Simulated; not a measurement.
# TiB: a two-dimensional strain map

This session takes TiB and sets out to strain the cell in the xy plane and along z independently.

Method: DFT PBE, scalar-relativistic, plane waves, PAW.

## (1) Starting point

It takes space group F-43m (No. 216, cubic). The conventional cell has a = 4.202 Å, b = 4.202 Å, c = 4.202 Å, α = 90.00°, β = 90.00°, γ = 90.00°. Around Ti (site symmetry -43m) lie 4 B at 1.82 Å. B (site symmetry -43m) has 4 Ti at 1.82 Å as nearest neighbours.

Structure file:

```cif
data_structure
_symmetry_space_group_name_H-M 'F-43m'
_symmetry_Int_Tables_number 216
_cell_length_a 4.2020
_cell_length_b 4.2020
_cell_length_c 4.2020
_cell_angle_alpha 90.000
_cell_angle_beta 90.000
_cell_angle_gamma 90.000
_cell_volume 74.19
loop_
_atom_site_label
_atom_site_type_symbol
_atom_site_symmetry_multiplicity
_atom_site_Wyckoff_symbol
_atom_site_fract_x
_atom_site_fract_y
_atom_site_fract_z
_atom_site_occupancy
Ti1 Ti 4 c 0.25000 0.25000 0.25000 1
B1 B 4 a 0.00000 0.00000 0.00000 1
```

No relaxation comes first: the listed cell is the starting point.

## (2) The reference cell

Reference values: F = -2651.0822 eV; pressure 119.94 GPa; largest force 0.000 eV/Å; gap on the mesh none (metal). It was computed beforehand with the settings of the runs below.

## (3) Setting up a two-dimensional strain map

The cell is strained by p along both x and y and by q along z, with fractional coordinates fixed.

## (4) p = -0.030, q = -0.030

input.yaml reads:

```yaml
crystal:
  lattice:
    - [0.0, 2.03797, 2.03797]
    - [2.03797, 0.0, 2.03797]
    - [2.03797, 2.03797, 0.0]
  atoms:
    - { symbol: Ti, position: [0.75, 0.75, 0.75] }
    - { symbol: B, position: [0.0, 0.0, 0.0] }
basis:
  ecutwfc: 420
kpoints:
  mp_grid: { grid: [20, 20, 20] }
hamiltonian:
  xc: pbe
scf:
  occupations: { method: gaussian, width: 0.15 }
output:
  forces: true
  stress: true
  eigenvalues: true
```

The program printed, shortened:

```text
Warning: RAYON_NUM_THREADS=1 ignored (pool sized by the plan → 1); use --threads N
[...]
Pseudopotentials: kind: paw
Pseudopotential: Ti, paw, valence charge 12, recommended cutoff 420 eV (normal), Ti.paw
Pseudopotential: B, paw, valence charge 3, recommended cutoff 420 eV (normal), B.paw
Functional definition: PBE
[...]
Crystal: 2 atoms, lattice volume = 16.929 Å³
Basis set: ecut = 420 eV, 331 PW (Γ), exchange–correlation on 40×40×40 points (8 copies of the dense FFT grid, shifted against one another)
Bands: 12, of which v1, the nominal top of the filled ones, is band 8 counted from 1 (7 counted from 0)
Symmetry: 24 space group operations
Space group: F-43m (ITA 216), of the structure as read, at distance tolerance 2.6e-5 Å
k-points: 256 of 8000 (time reversal used)
[...]
SCF iter   1: F=—  HF=-2649.657959 eV  |F-HF|=—  |Δ(HF+E_count)|=         —  Δρ=1.03e-2  dr2=1.74e-2  ethr=1.77e-3  ⟨swp⟩=4.8  Hψ=16254  notcnv=0
[...]
SCF iter   6: F=-2649.654291 eV  HF=-2649.654291 eV  |F-HF|=2.59e-10  |Δ(HF+E_count)|=  7.45e-10  Δρ=1.38e-6  dr2=2.53e-10  ethr=1.39e-11  ⟨swp⟩=2.7  Hψ=11479  notcnv=0
[...]
SCF converged after 6 iterations
Free energy (F): -2649.654291 eV
[...]
E sigma→0 (E₀):  -2649.650636 eV
Entropy (-TS):   -0.007311 eV (-3.655 meV/atom)
Fermi energy:    16.957576 eV
[...]
--- Forces (eV/Å), atoms counted from 1 ---
  atom   1  Ti     0.00000000    -0.00000000    -0.00000000
  atom   2  B     -0.00000000     0.00000000    -0.00000000
[...]
--- Stress (GPa, compression-positive) ---
      164.862770      -0.000000      -0.000000
       -0.000000     164.862770       0.000000
       -0.000000       0.000000     164.862770
  P = ⅓ Tr σ = 164.8628 GPa (1648.628 kbar)
--- Band table (eV; the first three rows and the last of 256) ---
  k-point 0: bands = ["-37.6459", "-13.7049", "-13.7049", "-13.7049", "7.9285", "14.7539", "14.7539", "14.7539", "20.4660", "20.4660", "30.1225", "30.5798"]
[...]
```

Wall time 1.6 s (1 thread of an x86-64 CPU, shared host); peak memory 0.39 GiB.

## (5) Point p = -0.030, q = 0.000

input.yaml: that of step 4 with these lines changed.

```diff
@@ -2,4 +2,4 @@
   lattice:
-    - [0.0, 2.03797, 2.03797]
-    - [2.03797, 0.0, 2.03797]
+    - [0.0, 2.03797, 2.101]
+    - [2.03797, 0.0, 2.101]
     - [2.03797, 2.03797, 0.0]
```

The program printed, shortened:

```text
[...]
SCF converged after 6 iterations
Free energy (F): -2650.174995 eV
[...]
E sigma→0 (E₀):  -2650.171019 eV
Entropy (-TS):   -0.007952 eV (-3.976 meV/atom)
Fermi energy:    16.399695 eV
[...]
--- Forces (eV/Å), atoms counted from 1 ---
  atom   1  Ti     0.00000000    -0.00000000     0.00000000
  atom   2  B     -0.00000000    -0.00000000     0.00000000
[...]
--- Stress (GPa, compression-positive) ---
      146.109929       0.000000      -0.000000
        0.000000     146.109929       0.000000
        0.000000       0.000000     153.761974
  P = ⅓ Tr σ = 148.6606 GPa (1486.606 kbar)
--- Band table (eV; the first three rows and the last of 641) ---
  k-point 0: bands = ["-38.2653", "-14.3805", "-14.3413", "-14.3413", "7.3868", "14.2116", "14.3266", "14.3266", "19.6278", "20.0254", "29.2604", "29.3481"]
[...]
```

It took 4 s on 1 thread of an x86-64 CPU, shared host; peak memory 0.53 GiB.

## (6) p = -0.030, q = 0.030

input.yaml: that of step 5 with these lines changed.

```diff
@@ -2,4 +2,4 @@
   lattice:
-    - [0.0, 2.03797, 2.101]
-    - [2.03797, 0.0, 2.101]
+    - [0.0, 2.03797, 2.16403]
+    - [2.03797, 0.0, 2.16403]
     - [2.03797, 2.03797, 0.0]
```

The program printed, shortened:

```text
Warning: RAYON_NUM_THREADS=1 ignored (pool sized by the plan → 1); use --threads N
[...]
[... 4 set-up lines as earlier in the session ...]
[...]
Crystal: 2 atoms, lattice volume = 17.976 Å³
Basis set: ecut = 420 eV, 347 PW (Γ), exchange–correlation on 40×40×40 points (8 copies of the dense FFT grid, shifted against one another)
Bands: 12, of which v1, the nominal top of the filled ones, is band 8 counted from 1 (7 counted from 0)
Symmetry: 8 space group operations
Space group: I-4m2 (ITA 119), of the structure as read, at distance tolerance 2.6e-5 Å
k-points: 641 of 8000 (time reversal used)
[...]
the search or the solves at the SCF's close seem to have found levels that the self-consistency loop had missed (the run counts 1). By its estimate they hold under 1e-12 electrons; where the run keeps them, the occupations were computed again with them
[...]
SCF converged after 6 iterations
Free energy (F): -2650.658869 eV
[...]
E sigma→0 (E₀):  -2650.654284 eV
Entropy (-TS):   -0.009170 eV (-4.585 meV/atom)
Fermi energy:    15.885710 eV
[...]
--- Forces (eV/Å), atoms counted from 1 ---
  atom   1  Ti    -0.00000000     0.00000000     0.00000000
  atom   2  B      0.00000000     0.00000000     0.00000000
[...]
--- Stress (GPa, compression-positive) ---
      129.496627      -0.000000      -0.000000
        0.000000     129.496627      -0.000000
       -0.000000      -0.000000     142.341006
  P = ⅓ Tr σ = 133.7781 GPa (1337.781 kbar)
--- Band table (eV; the first three rows and the last of 641) ---
  k-point 0: bands = ["-38.8590", "-15.0238", "-14.9468", "-14.9468", "6.8768", "13.7096", "13.9383", "13.9383", "18.8243", "19.5946", "28.1666", "28.4644"]
[...]
```

It took 6.1 s on 1 thread of an x86-64 CPU, shared host; peak memory 0.54 GiB.

## (7) p = 0.000, q = -0.030

input.yaml: that of step 6 with these lines changed.

```diff
@@ -2,5 +2,5 @@
   lattice:
-    - [0.0, 2.03797, 2.16403]
-    - [2.03797, 0.0, 2.16403]
-    - [2.03797, 2.03797, 0.0]
+    - [0.0, 2.101, 2.03797]
+    - [2.101, 0.0, 2.03797]
+    - [2.101, 2.101, 0.0]
   atoms:
```

The program printed, shortened:

```text
[...]
SCF converged after 6 iterations
Free energy (F): -2650.650996 eV
[...]
E sigma→0 (E₀):  -2650.646755 eV
Entropy (-TS):   -0.008481 eV (-4.241 meV/atom)
Fermi energy:    15.846012 eV
[...]
--- Forces (eV/Å), atoms counted from 1 ---
  atom   1  Ti    -0.00000000     0.00000000     0.00000000
  atom   2  B      0.00000000     0.00000000     0.00000000
[...]
--- Stress (GPa, compression-positive) ---
      136.418086       0.000000      -0.000000
       -0.000000     136.418086      -0.000000
       -0.000000      -0.000000     128.291532
  P = ⅓ Tr σ = 133.7092 GPa (1337.092 kbar)
--- Band table (eV; the first three rows and the last of 641) ---
  k-point 0: bands = ["-38.8764", "-15.0019", "-15.0019", "-14.9723", "6.8685", "13.7876", "13.7876", "13.8938", "19.0254", "19.3848", "28.4061", "28.7152"]
[...]
```

It took 4.1 s on 1 thread of an x86-64 CPU, shared host; peak memory 0.54 GiB.

## (8) At p = 0.000, q = 0.030

input.yaml: that of step 7 with these lines changed.

```diff
@@ -2,4 +2,4 @@
   lattice:
-    - [0.0, 2.101, 2.03797]
-    - [2.101, 0.0, 2.03797]
+    - [0.0, 2.101, 2.16403]
+    - [2.101, 0.0, 2.16403]
     - [2.101, 2.101, 0.0]
```

The program printed, shortened:

```text
Warning: RAYON_NUM_THREADS=1 ignored (pool sized by the plan → 1); use --threads N
[...]
[... 4 set-up lines as earlier in the session ...]
[...]
Crystal: 2 atoms, lattice volume = 19.105 Å³
Basis set: ecut = 420 eV, 347 PW (Γ), exchange–correlation on 48×48×40 points (8 copies of the dense FFT grid, shifted against one another)
Bands: 12, of which v1, the nominal top of the filled ones, is band 8 counted from 1 (7 counted from 0)
[... 1 set-up line as earlier in the session ...]
Space group: I-4m2 (ITA 119), of the structure as read, at distance tolerance 2.7e-5 Å
k-points: 641 of 8000 (time reversal used)
[...]
SCF iter   1: F=—  HF=-2651.486717 eV  |F-HF|=—  |Δ(HF+E_count)|=         —  Δρ=9.21e-3  dr2=1.67e-2  ethr=1.77e-3  ⟨swp⟩=4.7  Hψ=39888  notcnv=0
[...]
SCF iter   6: F=-2651.483610 eV  HF=-2651.483610 eV  |F-HF|=1.65e-10  |Δ(HF+E_count)|=  1.96e-10  Δρ=1.56e-6  dr2=2.51e-10  ethr=6.44e-11  ⟨swp⟩=2.9  Hψ=28830  notcnv=0
[...]
SCF converged after 6 iterations
Free energy (F): -2651.483610 eV
[...]
E sigma→0 (E₀):  -2651.478907 eV
Entropy (-TS):   -0.009407 eV (-4.704 meV/atom)
Fermi energy:    14.794826 eV
[...]
--- Forces (eV/Å), atoms counted from 1 ---
  atom   1  Ti    -0.00000000     0.00000000     0.00000000
  atom   2  B      0.00000000     0.00000000     0.00000000
[...]
--- Stress (GPa, compression-positive) ---
      105.367494       0.000000      -0.000000
        0.000000     105.367494      -0.000000
       -0.000000      -0.000000     111.170975
  P = ⅓ Tr σ = 107.3020 GPa (1073.020 kbar)
--- Band table (eV; the first three rows and the last of 641) ---
  k-point 0: bands = ["-40.0523", "-16.2286", "-16.2002", "-16.2002", "5.9066", "12.8667", "12.9720", "12.9720", "17.8515", "18.1920", "26.7783", "26.9742"]
[...]
```

Wall time 4.6 s (1 thread of an x86-64 CPU, shared host); peak memory 0.55 GiB.

## (9) Point p = 0.030, q = -0.030

input.yaml: that of step 8 with these lines changed.

```diff
@@ -2,5 +2,5 @@
   lattice:
-    - [0.0, 2.101, 2.16403]
-    - [2.101, 0.0, 2.16403]
-    - [2.101, 2.101, 0.0]
+    - [0.0, 2.16403, 2.03797]
+    - [2.16403, 0.0, 2.03797]
+    - [2.16403, 2.16403, 0.0]
   atoms:
```

The program printed, shortened:

```text
[...]
SCF converged after 6 iterations
Free energy (F): -2651.498576 eV
[...]
E sigma→0 (E₀):  -2651.493529 eV
Entropy (-TS):   -0.010093 eV (-5.046 meV/atom)
Fermi energy:    14.835619 eV
[...]
--- Forces (eV/Å), atoms counted from 1 ---
  atom   1  Ti     0.00000000    -0.00000000     0.00000000
  atom   2  B     -0.00000000    -0.00000000     0.00000000
[...]
--- Stress (GPa, compression-positive) ---
      112.205666       0.000000       0.000000
        0.000000     112.205666       0.000000
        0.000000       0.000000      97.538343
  P = ⅓ Tr σ = 107.3166 GPa (1073.166 kbar)
--- Band table (eV; the first three rows and the last of 641) ---
  k-point 0: bands = ["-40.0392", "-16.2091", "-16.2091", "-16.1663", "5.9147", "12.9083", "12.9083", "13.1036", "17.7046", "18.3346", "26.8371", "26.9833"]
[...]
```

It took 4.3 s on 1 thread of an x86-64 CPU, shared host; peak memory 0.55 GiB.

## (10) p = 0.030, q = 0.000

input.yaml: that of step 9 with these lines changed.

```diff
@@ -2,4 +2,4 @@
   lattice:
-    - [0.0, 2.16403, 2.03797]
-    - [2.16403, 0.0, 2.03797]
+    - [0.0, 2.16403, 2.101]
+    - [2.16403, 0.0, 2.101]
     - [2.16403, 2.16403, 0.0]
```

The program printed, shortened:

```text
[...]
SCF converged after 6 iterations
Free energy (F): -2651.847049 eV
[...]
E sigma→0 (E₀):  -2651.842055 eV
Entropy (-TS):   -0.009988 eV (-4.994 meV/atom)
Fermi energy:    14.297773 eV
[...]
--- Forces (eV/Å), atoms counted from 1 ---
  atom   1  Ti     0.00000000     0.00000000     0.00000000
  atom   2  B     -0.00000000    -0.00000000    -0.00000000
[...]
--- Stress (GPa, compression-positive) ---
       97.751935       0.000000       0.000000
        0.000000      97.751935       0.000000
        0.000000       0.000000      91.519020
  P = ⅓ Tr σ = 95.6743 GPa (956.743 kbar)
--- Band table (eV; the first three rows and the last of 641) ---
  k-point 0: bands = ["-40.6189", "-16.7993", "-16.7993", "-16.7787", "5.4599", "12.4821", "12.4821", "12.5798", "17.3019", "17.6099", "26.0040", "26.3690"]
[...]
```

It took 4.3 s on 1 thread of an x86-64 CPU, shared host; peak memory 0.55 GiB.

(Part 1 of 2 ends here.)
